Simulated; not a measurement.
# Cl₃GaH₂O: single points with varied inputs, part 2 of 2

Gaussian basis; the settings change from run to run. The steps go on from the part before.

## (7) r2SCANh/cc-pVTZ-DK

This run has unrestricted orbitals, atoms shaken by 0.03 Å, D3(BJ) dispersion, high accuracy.

Contents of in.yaml:

```yaml
crystal:
  periodic: [false, false, false]
  atoms:
    - {symbol: O, position_ang: [-0.657396, 0.572683, 0.888831]}
    - {symbol: Ga, position_ang: [0.588375, -0.548713, -0.449103]}
    - {symbol: Cl, position_ang: [1.408134, -2.040510, 0.770890]}
    - {symbol: Cl, position_ang: [-1.079045, -1.112557, -1.757914]}
    - {symbol: Cl, position_ang: [1.757073, 1.140123, -1.029094]}
    - {symbol: H, position_ang: [-1.566714, 0.496827, 0.574052]}
    - {symbol: H, position_ang: [-0.331028, 1.467495, 0.930656]}
basis:
  gaussian: {orbitals: cc-pVTZ-DK}
magnetization: {spin_polarized: true, initial_magnetization: 0}
hamiltonian: {xc: {name: r2SCANh}, dispersion: d3bj}
accuracy: high
output: {forces: true}
```

On the command line:

```sh
$ dft run in.yaml --threads 4 --pin off --events-out ev --progress --plain --max-ram 10444MiB
```

What it wrote, shortened:

```text
Warning: the engine holds no damping parameters fitted to this dispersion correction and functional, so the run takes those fitted to r2scanh beside the three-body term, which d3bj leaves out (hamiltonian.dispersion, under Limitations)
Functional definition: r2SCANh
  name "r2SCANh"
  cite "Bursch, Neugebauer, Ehlert & Grimme, J. Chem. Phys. 156, 134105 (2022) doi:10.1063/5.0086040"
  cite "Furness, Kaplan, Ning, Perdew & Sun, J. Phys. Chem. Lett. 11, 8208 (2020) doi:10.1021/acs.jpclett.0c02405"
  cite "Furness, Kaplan, Ning, Perdew & Sun, J. Phys. Chem. Lett. 11, 9248 (2020) doi:10.1021/acs.jpclett.0c03077"
  parent r2scan
[...]
3365 factors; integrals over basis functions are off by at most 4.1e-9 eV
[...]
mean field -92663.63581770 eV, -3405.3258066321 hartree, gradient 7.6e-8 eV, S^2 0.000000; 0 other end points of the search recorded, 0 dependent functions left out
[...]
reference -92663.63581991 eV, -3405.3258067133 hartree; 46, 46 occupied and 157, 157 virtual orbitals, 3365 factors
Total energy: -92663.70275119 eV, -3405.3282663926 hartree
Relativity: scalar
Atom 0 at    -0.657396     0.572683     0.888831 Å, force     0.328785    -1.264822    -0.076020 eV/Å
Atom 1 at     0.588375    -0.548713    -0.449103 Å, force    -0.972665     0.302042    -0.332555 eV/Å
Atom 2 at     1.408134    -2.040510     0.770890 Å, force     0.183554    -0.268606     0.208520 eV/Å
Atom 3 at    -1.079045    -1.112557    -1.757914 Å, force     0.510745     0.174611     0.391535 eV/Å
Atom 4 at     1.757073     1.140123    -1.029094 Å, force     0.079477     0.015940    -0.034228 eV/Å
Atom 5 at    -1.566714     0.496827     0.574052 Å, force     0.169925     0.495064     0.006410 eV/Å
Atom 6 at    -0.331028     1.467495     0.930656 Å, force    -0.299822     0.545772    -0.163662 eV/Å
Dipole moment:    -0.482276     0.585123     0.428437 e Å
```

It took 25 s on 4 threads of Intel Xeon Platinum 8375C at 2.90GHz, shared host; peak memory 1.9 GiB.

Largest force 1.309 eV/Å, dipole 4.18 D, ⟨S²⟩ 0.000.

## (8) B97/6-31G

This run has atoms shaken by 0.08 Å.

Contents of in.yaml:

```yaml
crystal:
  periodic: [false, false, false]
  atoms:
    - {symbol: O, position_ang: [-0.521332, 0.541613, 0.970478]}
    - {symbol: Ga, position_ang: [0.571739, -0.628832, -0.461698]}
    - {symbol: Cl, position_ang: [1.590074, -2.085050, 0.760201]}
    - {symbol: Cl, position_ang: [-1.129968, -1.129498, -1.747353]}
    - {symbol: Cl, position_ang: [1.808296, 1.138046, -1.034103]}
    - {symbol: H, position_ang: [-1.595388, 0.389846, 0.601857]}
    - {symbol: H, position_ang: [-0.357180, 1.498465, 0.931255]}
basis:
  gaussian: {orbitals: 6-31G}
hamiltonian: {xc: {name: B97}}
output: {forces: true}
```

Launched as before.

What it wrote, shortened:

```text
Functional definition: B97
  name "B97"
  cite "Becke, J. Chem. Phys. 107, 8554 (1997) doi:10.1063/1.475007"
[...]
      + integral(e_c_pw_opposite_spin*poly(b97_u_opposite, cos0, cos1, cos2))
818 factors; integrals over basis functions are off by at most 2.9e-4 eV
[...]
mean field -92009.58734240 eV, -3381.2899684951 hartree, gradient 2.1e-5 eV, S^2 0.000000; 0 other end points of the search recorded, 0 dependent functions left out
[...]
reference -92009.58737271 eV, -3381.2899696088 hartree; 46, 46 occupied and 35, 35 virtual orbitals, 818 factors
Total energy: -92009.58737271 eV, -3381.2899696088 hartree
Atom 0 at    -0.521332     0.541613     0.970478 Å, force    -4.373171    -1.425928    -2.285904 eV/Å
Atom 1 at     0.571739    -0.628832    -0.461698 Å, force     0.205925     1.039838     0.570577 eV/Å
Atom 2 at     1.590074    -2.085050     0.760201 Å, force     0.238153    -0.587500     0.305807 eV/Å
Atom 3 at    -1.129968    -1.129498    -1.747353 Å, force    -0.408773    -0.126515    -0.205891 eV/Å
Atom 4 at     1.808296     1.138046    -1.034103 Å, force     0.047454     0.058074    -0.180415 eV/Å
Atom 5 at    -1.595388     0.389846     0.601857 Å, force     3.957026     0.578430     1.671795 eV/Å
Atom 6 at    -0.357180     1.498465     0.931255 Å, force     0.333387     0.463601     0.124031 eV/Å
Dipole moment:    -0.780590     0.577345     0.383991 e Å
```

It took 2.3 s on 4 threads of Intel Xeon Platinum 8375C at 2.90GHz, shared host; peak memory 0.46 GiB.

Largest force 5.136 eV/Å, dipole 5.01 D.

## (9) PBEsol/cc-pVTZ

This run has D3(BJ) with three-body dispersion, high accuracy, the search for lower states set to off.

Contents of in.yaml:

```yaml
crystal:
  periodic: [false, false, false]
  atoms:
    - {symbol: O, position_ang: [-0.635770, 0.529887, 0.907932]}
    - {symbol: Ga, position_ang: [0.528858, -0.539090, -0.439477]}
    - {symbol: Cl, position_ang: [1.439776, -2.062103, 0.737218]}
    - {symbol: Cl, position_ang: [-1.104862, -1.093182, -1.725411]}
    - {symbol: Cl, position_ang: [1.737269, 1.137295, -1.038784]}
    - {symbol: H, position_ang: [-1.555145, 0.506168, 0.610644]}
    - {symbol: H, position_ang: [-0.348825, 1.452826, 0.902278]}
basis:
  gaussian: {orbitals: cc-pVTZ}
hamiltonian: {xc: {name: PBEsol}, dispersion: d3bjatm}
accuracy: high
scf: {lower_state_search: off}
```

The command is unchanged.

What it wrote, shortened:

```text
Functional definition: PBEsol
  name "PBEsol"
  cite "Perdew et al., Phys. Rev. Lett. 100, 136406 (2008) doi:10.1103/PhysRevLett.100.136406"
  cite "Perdew, Burke & Ernzerhof, Phys. Rev. Lett. 77, 3865 (1996) doi:10.1103/PhysRevLett.77.3865"
  parent pbesol
[...]
3367 factors; integrals over basis functions are off by at most 4.3e-9 eV
[...]
mean field -91907.28820864 eV, -3377.5305446703 hartree, gradient 3.4e-8 eV, S^2 0.000000; 0 other end points of the search recorded, 0 dependent functions left out
reference -91907.28821221 eV, -3377.5305448012 hartree; 46, 46 occupied and 157, 157 virtual orbitals, 3367 factors
Total energy: -91907.38823468 eV, -3377.5342205593 hartree
Checks for a lower state left out: stability, starts, cluster_reference, orbital_swaps, neighbouring_geometries, increment
```

It took 5.5 s on 4 threads of Intel Xeon Platinum 8375C at 2.90GHz, shared host; peak memory 0.77 GiB.

## (10) PBE0-DH/def2-TZVPP

This run has multiplicity 3.

in.yaml: that of step 9 with these lines changed.

```diff
@@ -11,5 +11,4 @@
 basis:
-  gaussian: {orbitals: cc-pVTZ}
-hamiltonian: {xc: {name: PBEsol}, dispersion: d3bjatm}
-accuracy: high
-scf: {lower_state_search: off}
+  gaussian: {orbitals: def2-TZVPP}
+magnetization: {spin_polarized: true, initial_magnetization: 2}
+hamiltonian: {xc: {name: PBE0-DH}}
```

The command is unchanged.

What it wrote, shortened:

```text
Functional definition: PBE0-DH
  name "PBE0-DH"
  cite "Brémond & Adamo, J. Chem. Phys. 135, 024106 (2011) doi:10.1063/1.3604569"
  cite "Perdew, Burke & Ernzerhof, Phys. Rev. Lett. 77, 3865 (1996) doi:10.1103/PhysRevLett.77.3865"
[...]
1432 factors; integrals over basis functions are off by at most 6.7e-4 eV
[...]
mean field -91996.42326363 eV, -3380.8061975232 hartree, gradient 2.7e-6 eV, S^2 2.009938; 6 other end points of the search recorded, 0 dependent functions left out
25 core orbitals not correlated: weight in the atoms' cores, before any rotation towards them, 1.000 or more for the frozen orbitals, at most 0.000 for the correlated occupied ones
reference -91996.42328413 eV, -3380.8061982763 hartree; 22, 20 occupied and 186, 188 virtual orbitals, 1432 factors
second order -34.99779363 eV of doubles, -0.00000000 eV of singles
Total energy: -92000.79800833 eV, -3380.9669664255 hartree
```

Wall time 27 s (4 threads of Intel Xeon Platinum 8375C at 2.90GHz, shared host); peak memory 1.1 GiB.

⟨S²⟩ 2.010.

## (11) The runs in one table

```
              level  charge  multiplicity  geometry  functions  energy (eV)   time
   LC-wPBE/def2-SVP       0             1   relaxed        110   -91992.798  2.6 s
PBE0-DH/aug-cc-pVTZ       0             1    shaken        301   -92006.097   20 s
 wB97M-V/cc-pVTZ-DK       0             1   relaxed        203   -92660.578    7 s
     wB97X-V/6-31G*      -1             2    shaken        111   -92009.739   42 s
rPW86-PBE/def2-SVPD      -1             2   relaxed        158   -92068.196    6 s
 r2SCANh/cc-pVTZ-DK       0             1    shaken        203   -92663.703   25 s
          B97/6-31G       0             1    shaken         81   -92009.587  2.3 s
     PBEsol/cc-pVTZ       0             1   relaxed        203   -91907.388  5.5 s
 PBE0-DH/def2-TZVPP       0             3   relaxed        233   -92000.798   27 s
```

## (12) Results

What follows sums up all 2 parts.

| quantity | value |
| --- | --- |
| runs | 9 |
| quickest | B97/6-31G, 2.3 s |
| slowest | wB97X-V/6-31G*, 42 s |
| spread of total energies, same state and geometry | 753.2 eV |

In words: Run time spans a factor of 18, from B97/6-31G to wB97X-V/6-31G*. The jobs differ in tasks and options as well as level. Total energies at one charge and spin differ by 753 eV between levels, so only differences within one level mean anything. Some of these runs are scalar-relativistic and others not, which shifts the totals of all-electron atoms past neon by several eV an atom and more; core potentials, where a basis has them, take the core out of the total altogether.
